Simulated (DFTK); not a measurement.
# RuW (P-6m2) in DFTK: reference runs

Reference runs on RuW: the cell as given.

All numbers are computed with DFTK 0.8.2; they aren't measurements. Logs are shortened: lines on timing, memory, paths and dates and some standing lists are left out, and cuts for length are marked.

## (1) The structure

The structure is hexagonal, space group P-6m2 (No. 187). Conventional cell: a = 2.767 Å, b = 2.767 Å, c = 4.462 Å, α = 90.00°, β = 90.00°, γ = 120.00°. Around W (site symmetry -6m2) lie 6 Ru at 2.74 Å and 6 W at 2.77 Å. Ru (site symmetry -6m2) is surrounded by 6 W at 2.74 Å and 6 Ru at 2.77 Å.

The cell comes from a database or a generator and needn't be the stable form of this composition.

## (2) Single point, PBEsol

Input file run.jl:

```julia
using DFTK
using PseudoPotentialData
using Unitful, UnitfulAtomic
using LinearAlgebra, Printf
include("save.jl")
disable_threading()

# lattice vectors are the columns
lattice = austrip(1u"Å") * [  2.7668085886  -1.3834042943            0.0;
                      0.0   2.3961265251            0.0;
                      0.0            0.0     4.46223994]
symbols   = [:W, :Ru]
positions = [[0.6666666667, 0.3333333333, 0.0],
             [0.0, 0.0, 0.5]]
pseudopotentials = PseudoFamily("dojo.nc.sr.pbesol.v0_4_1.standard.upf")
elements = Dict(s => ElementPsp(s, pseudopotentials) for s in unique(symbols))
atoms    = [elements[s] for s in symbols]

build_model(lattice, positions; symmetries=true) =
    model_DFT(lattice, atoms, positions;
              functionals=PBEsol(),
              temperature=austrip(0.05u"eV"),
              smearing=Smearing.FermiDirac(),
              symmetries)
Ecut  = 42.0  # hartree
kgrid = [11, 11, 6]
tol   = 1e-6
to_GPa = ustrip(uconvert(u"GPa", 1u"hartree/bohr^3"))

model = build_model(lattice, positions)
basis = PlaneWaveBasis(model; Ecut, kgrid)
display(basis)
scfres = self_consistent_field(basis;
                               tol,
                               nbandsalg=AdaptiveBands(model; n_bands_converge=20))
display(scfres.energies)
@printf "Fermi level: %.6f eV\n" ustrip(auconvert(u"eV", something(scfres.εF, NaN)))
forces = compute_forces_cart(scfres)
println("Forces (eV/Å)")
for (s, f) in zip(symbols, forces)
    @printf "%-3s %12.6f %12.6f %12.6f\n" s ustrip.(auconvert.(u"eV/Å", f))...
end
stress = compute_stresses_cart(scfres)
println("Stress (GPa)")
display(round.(stress * to_GPa; digits=4))
println("Levels at the first k-point (eV): ", round.(ustrip.(auconvert.(u"eV", scfres.eigenvalues[1][1:scfres.n_bands_converge])); digits=4))
save_scf!(scfres; forces, stress)
```

Potentials or basis: dojo.nc.sr.pbesol.v0_4_1.standard.upf (PBEsol).

The run is started by

```
> julia --threads=1 run.jl  # save.jl only writes the numbers to a file and isn't shown; printed stress counts tension as positive; times include loading and compiling
```

Standard output:

```text
PlaneWaveBasis discretization:

    Ecut                 : 42.0 Ha
    fft_size             : (36, 36, 54), 69984 total points
    kgrid                : MonkhorstPack([11, 11, 6])
    num.   red. kpoints  : 726
    num. irred. kpoints  : 104

    Discretized Model(gga_x_pbe_sol+gga_c_pbe_sol, 3D):
        lattice (in Bohr)    : [5.22851   , -2.61426  , 0         ]
                               [0         , 4.52802   , 0         ]
                               [0         , 0         , 8.43241   ]
        unit cell volume     : 199.64 Bohr³

        atoms                : RuW
        pseudopot. family    : PseudoFamily("dojo.nc.sr.pbesol.v0_4_1.standard.upf")

        num. electrons       : 30
        spin polarization    : none
        temperature          : 0.0018375 Ha
        smearing             : DFTK.Smearing.FermiDirac()

        terms                : Kinetic()
                               AtomicLocal()
                               AtomicNonlocal()
                               Ewald(nothing)
                               PspCorrection()
                               Hartree()
                               Xc(gga_x_pbe_sol, gga_c_pbe_sol)
                               Entropy()
n     Energy            log10(ΔE)   log10(Δρ)   Diag   Δtime
---   ---------------   ---------   ---------   ----   ------
  1   -176.4669856250                   -0.46    6.2    22.9s
  2   -176.8323962961       -0.44       -0.93    2.2    11.8s
  3   -176.8482204952       -1.80       -1.49    3.1    15.3s
  4   -176.8489169330       -3.16       -1.98    1.6    10.9s
  5   -176.8490011867       -4.07       -2.60    2.0    12.0s
  6   -176.8490075622       -5.20       -3.19    2.5    12.7s
  7   -176.8490079219       -6.44       -3.81    2.5    12.4s
  8   -176.8490079379       -7.79       -4.62    2.4    13.7s
  9   -176.8490079389       -8.99       -5.14    3.5    15.8s
 10   -176.8490079390      -10.29       -5.87    2.1    11.5s
 11   -176.8490079390      -11.97       -6.37    2.7    13.5s
Energy breakdown (in Ha):
    Kinetic             52.8814597
    AtomicLocal         -104.2768980
    AtomicNonlocal      20.2904418
    Ewald               -140.3276845
    PspCorrection       4.7723247
    Hartree             23.2562617
    Xc                  -33.4443843
    Entropy             -0.0005291

    total               -176.849007938978
Fermi level: 17.952266 eV
Forces (eV/Å)
W      -0.000000     0.000000     0.000000
Ru      0.000000    -0.000000     0.000000
Stress (GPa)
3×3 StaticArraysCore.SMatrix{3, 3, Float64, 9} with indices SOneTo(3)×SOneTo(3):
  3.8298  0.0     -0.0
  0.0     3.8298  -0.0
 -0.0     0.0      8.0945
Levels at the first k-point (eV): [-55.626, -54.4021, -24.457, -24.125, -24.125, -19.8602, -19.2196, -19.2196, 9.4366, 12.3658, 16.1465, 16.1465, 16.5812, 17.6804, 17.6804, 17.9109, 17.9109, 19.1438, 21.7248, 21.7248]
```

It took 6.3 min on 1 thread of Intel Xeon Platinum 8488C (Sapphire Rapids), shared host; peak memory 2.6 GiB.

Results:

```
Free energy            : -4812.3067 eV
Pressure               : -5.3 GPa
Band gap on the k mesh : none (metal or under the smearing width)
```

Spin-orbit coupling is left out, which matters for the levels of W.
